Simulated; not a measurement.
# BeMgH (doublet): one geometry, many settings at distance Mg2–H3 = 3.196 Å

Aim: run BeMgH (doublet) at one geometry under a spread of methods and options, and see what each costs and gives.

The runs use an electronic-structure code, Gaussian basis; the settings change from run to run.

33 further runs of the same task are left out: 12 for a known fault of the program, 14 that didn't finish, 7 set aside as unsound or not needed.

## (1) The geometry

The geometry derives from a PBE0/def2-TZVP stationary point (not a proven minimum). One bond is set to the value named and the two fragments are kept rigid.

3 atoms, charge 0, spin multiplicity 2.

Atoms are counted from 1 here; the program's logs count them from 0.

No contacts short enough for the rule that draws bonds.

Coordinates:

```csv
atom,x (Å),y (Å),z (Å)
Be1,0.0000,0.0000,-2.7885
Mg2,0.0000,0.0000,-0.2038
H3,0.0000,0.0000,2.9922
```

## (2) CCSD(T) on ROHF/cc-pVDZ

in.yaml

```yaml
crystal:
  periodic: [false, false, false]
  atoms:
    - {symbol: Be, position_ang: [0.000000, 0.000000, -2.788476]}
    - {symbol: Mg, position_ang: [0.000000, 0.000000, -0.203762]}
    - {symbol: H, position_ang: [0.000000, 0.000000, 2.992238]}
basis:
  gaussian: {orbitals: cc-pVDZ}
magnetization: {spin_polarized: false, initial_magnetization: 1}
hamiltonian: {pseudopotentials: {relativity: scalar}}
correlation: {method: ccsd_t, electrons: outside_noble_gas}
```

Run with:

```
> dft run in.yaml --threads 1 --pin off --events-out ev --progress --plain --max-ram 2393MiB
```

What it wrote:

```text
Functional definition: HF
  name "HF"
  cite "Fock, Z. Phys. 61, 126 (1930) doi:10.1007/BF01340294"
  parent pbe
  exchange = exact_x
  correlation = 0
336 factors; integrals over basis functions are off by at most 7.9e-4 eV
mean field evaluation 1: about -5846.5372 eV, gradient 9.1e0 eV
mean field evaluation 2: about -5846.5585 eV, gradient 9.2e0 eV
mean field evaluation 4: about -5848.0530 eV, gradient 1.6e0 eV
mean field evaluation 8: about -5848.2796 eV, gradient 1.9e0 eV
mean field evaluation 16: about -5848.8341 eV, gradient 9.2e-4 eV
mean field evaluation 32: about -5848.0588 eV, gradient 9.7e-2 eV
mean field evaluation 64: about -5846.9676 eV, gradient 4.2e-1 eV
mean field evaluation 96: about -5848.4064 eV, gradient 8.0e-7 eV
mean field evaluation 128: about -5848.0106 eV, gradient 3.2e0 eV
mean field evaluation 160: about -5846.9696 eV, gradient 3.1e-2 eV
mean field evaluation 192: about -5848.4035 eV, gradient 2.7e-1 eV
mean field evaluation 224: about -5844.7992 eV, gradient 8.7e0 eV
mean field evaluation 256: about -5846.9697 eV, gradient 1.3e-2 eV
mean field evaluation 288: about -5845.3436 eV, gradient 2.0e-2 eV
mean field evaluation 320: about -5844.0658 eV, gradient 2.3e0 eV
mean field evaluation 352: about -5841.5709 eV, gradient 1.6e1 eV
mean field evaluation 384: about -5845.9603 eV, gradient 9.4e0 eV
mean field evaluation 416: about -5835.6270 eV, gradient 4.2e-2 eV
mean field evaluation 448: about -5838.8263 eV, gradient 3.7e0 eV
mean field evaluation 480: about -5843.9657 eV, gradient 5.4e0 eV
mean field evaluation 512: about -5848.8341 eV, gradient 2.7e-2 eV
mean field evaluation 544: about -5845.3437 eV, gradient 4.6e-2 eV
mean field evaluation 576: about -5844.2218 eV, gradient 1.8e0 eV
mean field evaluation 608: about -5848.0590 eV, gradient 1.4e-1 eV
mean field -5848.83412684 eV, -214.9406896792 hartree, gradient 8.5e-6 eV, S^2 0.750000; 13 other end points of the search recorded, 0 dependent functions left out
mean field evaluation 640: about -5846.6613 eV, gradient 7.6e0 eV
mean field evaluation 672: about -5849.3755 eV, gradient 5.9e-1 eV
mean field evaluation 704: about -5848.9224 eV, gradient 1.1e0 eV
mean field evaluation 736: about -5848.8260 eV, gradient 4.1e-1 eV
mean field evaluation 768: about -5848.3932 eV, gradient 8.3e-3 eV
determinant -5848.83412684 eV, -214.9406896792 hartree, with singles and doubles -5851.27704986 eV, -215.0304654443 hartree
determinant -5848.40637757 eV, -214.9249701834 hartree, with singles and doubles -5851.06487639 eV, -215.0226682132 hartree
determinant -5848.05887953 eV, -214.9121998659 hartree, with singles and doubles -5851.21597023 eV, -215.0282208092 hartree
determinant -5846.96968179 eV, -214.8721725875 hartree, with singles and doubles -5849.94699444 eV, -214.9815868093 hartree
determinant -5846.51452665 eV, -214.8554459446 hartree, with singles and doubles -5849.42904265 eV, -214.9625524321 hartree
determinant -5845.34369675 eV, -214.8124187392 hartree, with singles and doubles -5848.81335084 eV, -214.9399261752 hartree
determinant -5848.83412684 eV, -214.9406896792 hartree, with singles and doubles -5851.29985464 eV, -215.0313035046 hartree
determinant -5848.40637757 eV, -214.9249701834 hartree, with singles and doubles -5851.16744173 eV, -215.0264374198 hartree
determinant -5848.05887953 eV, -214.9121998659 hartree, with singles and doubles -5851.25202211 eV, -215.0295456916 hartree
determinant -5847.84958143 eV, -214.9045083027 hartree, with singles and doubles -5851.26165785 eV, -215.0298997984 hartree
determinant -5847.84958143 eV, -214.9045083027 hartree, with singles and doubles -5851.26594444 eV, -215.0300573277 hartree
unrestricted determinant -5849.40496151 eV, -214.9616674664 hartree, S^2 1.3987
6 core orbitals not correlated: weight in the atoms' cores, before any rotation towards them, 1.000 or more for the frozen orbitals, at most 0.000 for the correlated occupied ones
reference -5848.83412684 eV, -214.9406896792 hartree; 3, 2 occupied and 28, 29 virtual orbitals, 336 factors
second order -1.58663946 eV of doubles, -0.01472715 eV of singles
cycle   1  -2.46572659 eV  change    1.2e-6 eV  update   3.0e-6
perturbative correction -0.08640638 eV, -0.0031753758 hartree
Total energy: -5851.38625981 eV, -215.0344788358 hartree
Relativity: scalar
```

Wall time 3 s (1 thread of AMD EPYC 7B13, shared host).

From the report: correlation -2.5521 eV; T1 0.081; largest double amplitude 0.21.

## (3) CCSDT(Q) on UHF/def2-SVP

in.yaml

```yaml
crystal:
  periodic: [false, false, false]
  atoms:
    - {symbol: Be, position_ang: [0.000000, 0.000000, -2.788476]}
    - {symbol: Mg, position_ang: [0.000000, 0.000000, -0.203762]}
    - {symbol: H, position_ang: [0.000000, 0.000000, 2.992238]}
basis:
  gaussian: {orbitals: def2-SVP}
magnetization: {spin_polarized: true, initial_magnetization: 1}
correlation: {method: ccsdt_q, electrons: outside_noble_gas}
```

Launched as before.

What it wrote:

```text
Functional definition: HF
  name "HF"
  cite "Fock, Z. Phys. 61, 126 (1930) doi:10.1007/BF01340294"
  parent pbe
  exchange = exact_x
  correlation = 0
535 factors; integrals over basis functions are off by at most 1.3e-7 eV
mean field evaluation 1: about -5836.3994 eV, gradient 7.6e0 eV
mean field evaluation 2: about -5836.4390 eV, gradient 7.7e0 eV
mean field evaluation 4: about -5838.4269 eV, gradient 2.8e0 eV
mean field evaluation 8: about -5839.2605 eV, gradient 1.2e-1 eV
mean field evaluation 16: about -5836.3994 eV, gradient 7.6e0 eV
mean field evaluation 32: about -5836.2840 eV, gradient 3.4e0 eV
mean field evaluation 64: about -5838.8946 eV, gradient 2.8e-6 eV
mean field evaluation 96: about -5839.0632 eV, gradient 1.2e0 eV
mean field evaluation 128: about -5836.9500 eV, gradient 1.9e0 eV
mean field evaluation 160: about -5836.2662 eV, gradient 4.6e0 eV
mean field evaluation 192: about -5835.8216 eV, gradient 5.1e0 eV
mean field evaluation 224: about -5838.8553 eV, gradient 2.0e-2 eV
mean field evaluation 256: about -5837.8910 eV, gradient 1.8e-1 eV
mean field evaluation 288: about -5837.2587 eV, gradient 2.0e-1 eV
mean field evaluation 320: about -5837.3788 eV, gradient 1.0e0 eV
mean field evaluation 352: about -5837.1366 eV, gradient 1.5e0 eV
mean field evaluation 384: about -5838.8552 eV, gradient 4.1e-2 eV
mean field evaluation 416: about -5834.6780 eV, gradient 6.2e0 eV
mean field evaluation 448: about -5838.6275 eV, gradient 9.5e-5 eV
mean field evaluation 480: about -5837.7117 eV, gradient 1.6e-3 eV
mean field evaluation 512: about -5837.1158 eV, gradient 1.4e-1 eV
mean field evaluation 544: about -5838.4149 eV, gradient 1.2e-1 eV
mean field evaluation 576: about -5838.4164 eV, gradient 6.8e-4 eV
mean field evaluation 608: about -5835.3676 eV, gradient 7.0e0 eV
mean field evaluation 640: about -5838.8946 eV, gradient 2.7e-6 eV
mean field -5839.28532789 eV, -214.5897777902 hartree, gradient 7.3e-6 eV, S^2 1.418973; 20 other end points of the search recorded, 0 dependent functions left out
determinant -5839.28532789 eV, -214.5897777902 hartree, with singles and doubles -5840.95232800 eV, -214.6510389141 hartree
determinant -5838.89455747 eV, -214.5754172421 hartree, with singles and doubles -5840.34130330 eV, -214.6285841709 hartree
determinant -5838.85537669 eV, -214.5739773751 hartree, with singles and doubles -5840.74950495 eV, -214.6435853048 hartree
determinant -5838.41639241 eV, -214.5578450005 hartree, with singles and doubles -5839.71503768 eV, -214.6055693337 hartree
determinant -5837.99398207 eV, -214.5423217066 hartree, with singles and doubles -5839.53249414 eV, -214.5988609824 hartree
determinant -5837.71168764 eV, -214.5319475777 hartree, with singles and doubles -5839.19999774 eV, -214.5866419649 hartree
determinant -5837.11790218 eV, -214.5101263645 hartree, with singles and doubles -5839.61821967 eV, -214.6020113374 hartree
determinant -5836.93804589 eV, -214.5035167677 hartree, with singles and doubles -5839.04744582 eV, -214.5810357854 hartree
determinant -5836.49954867 eV, -214.4874022923 hartree, with singles and doubles -5839.53684633 eV, -214.5990209224 hartree
determinant -5839.28532789 eV, -214.5897777902 hartree, with singles and doubles -5840.99793816 eV, -214.6527150568 hartree
determinant -5838.85537669 eV, -214.5739773751 hartree, with singles and doubles -5840.88768907 eV, -214.6486634773 hartree
determinant -5838.62745631 eV, -214.5656014557 hartree, with singles and doubles -5840.97498463 eV, -214.6518715301 hartree
determinant -5838.62745631 eV, -214.5656014557 hartree, with singles and doubles -5841.00443922 eV, -214.6529539662 hartree
determinant -5838.37740671 eV, -214.5564123023 hartree, with singles and doubles -5840.75902926 eV, -214.6439353166 hartree
6 core orbitals not correlated: weight in the atoms' cores, before any rotation towards them, 1.000 or more for the frozen orbitals, at most 0.000 for the correlated occupied ones
reference -5839.28532789 eV, -214.5897777902 hartree; 3, 2 occupied and 23, 24 virtual orbitals, 535 factors
second order -0.85466508 eV of doubles, -0.00000000 eV of singles
cycle   1  -1.16788124 eV  change   -3.1e-1 eV  update   8.8e-2
cycle   2  -1.47974667 eV  change   -3.1e-1 eV  update   6.0e-2
cycle   3  -1.61573857 eV  change   -1.4e-1 eV  update   3.9e-2
cycle   4  -1.70483499 eV  change   -8.9e-2 eV  update   2.6e-2
cycle   5  -1.76649997 eV  change   -6.2e-2 eV  update   1.9e-2
cycle   6  -1.79293011 eV  change   -2.6e-2 eV  update   1.1e-2
cycle   7  -1.81786830 eV  change   -2.5e-2 eV  update   6.6e-3
cycle   8  -1.82656134 eV  change   -8.7e-3 eV  update   3.9e-3
cycle   9  -1.82355354 eV  change    3.0e-3 eV  update   2.2e-3
cycle  10  -1.82721210 eV  change   -3.7e-3 eV  update   1.5e-3
cycle  11  -1.82683511 eV  change    3.8e-4 eV  update   1.1e-3
cycle  12  -1.82726668 eV  change   -4.3e-4 eV  update   9.5e-4
cycle  13  -1.82730782 eV  change   -4.1e-5 eV  update   7.6e-4
cycle  14  -1.82760776 eV  change   -3.0e-4 eV  update   5.5e-4
cycle  15  -1.82830428 eV  change   -7.0e-4 eV  update   3.4e-4
cycle  16  -1.82836112 eV  change   -5.7e-5 eV  update   1.9e-4
cycle  17  -1.82830721 eV  change    5.4e-5 eV  update   1.0e-4
cycle  18  -1.82823752 eV  change    7.0e-5 eV  update   5.9e-5
cycle  19  -1.82821978 eV  change    1.8e-5 eV  update   4.0e-5
cycle  20  -1.82824391 eV  change   -2.4e-5 eV  update   2.4e-5
cycle  21  -1.82826526 eV  change   -2.1e-5 eV  update   1.5e-5
cycle  22  -1.82827028 eV  change   -5.0e-6 eV  update   8.3e-6
cycle  23  -1.82826623 eV  change    4.1e-6 eV  update   5.0e-6
cycle  24  -1.82826099 eV  change    5.2e-6 eV  update   3.5e-6
cycle  25  -1.82825807 eV  change    2.9e-6 eV  update   2.2e-6
cycle  26  -1.82825469 eV  change    3.4e-6 eV  update   1.8e-6
cycle  27  -1.82825267 eV  change    2.0e-6 eV  update   1.5e-6
cycle  28  -1.82825126 eV  change    1.4e-6 eV  update   1.1e-6
cycle  29  -1.82825101 eV  change    2.5e-7 eV  update   9.0e-7
cycle  30  -1.82825135 eV  change   -3.4e-7 eV  update   5.4e-7
cycle  31  -1.82825177 eV  change   -4.3e-7 eV  update   3.7e-7
cycle  32  -1.82825206 eV  change   -2.9e-7 eV  update   2.4e-7
perturbative correction -0.00526007 eV, -0.0001933039 hartree
Total energy: -5841.11884002 eV, -214.6571581181 hartree
```

It took 6 s on 1 thread of AMD EPYC 7B13, shared host.

From the report: ⟨S²⟩ of the determinant 1.419 (pure doublet: 0.75); correlation -1.8335 eV; T1 0.113; largest double amplitude 0.22. The determinant is far from a pure spin state, so its energy mixes those of several spin states (harmless only where they are near-degenerate, as at dissociation).

(Continued in part 2 of 2.)
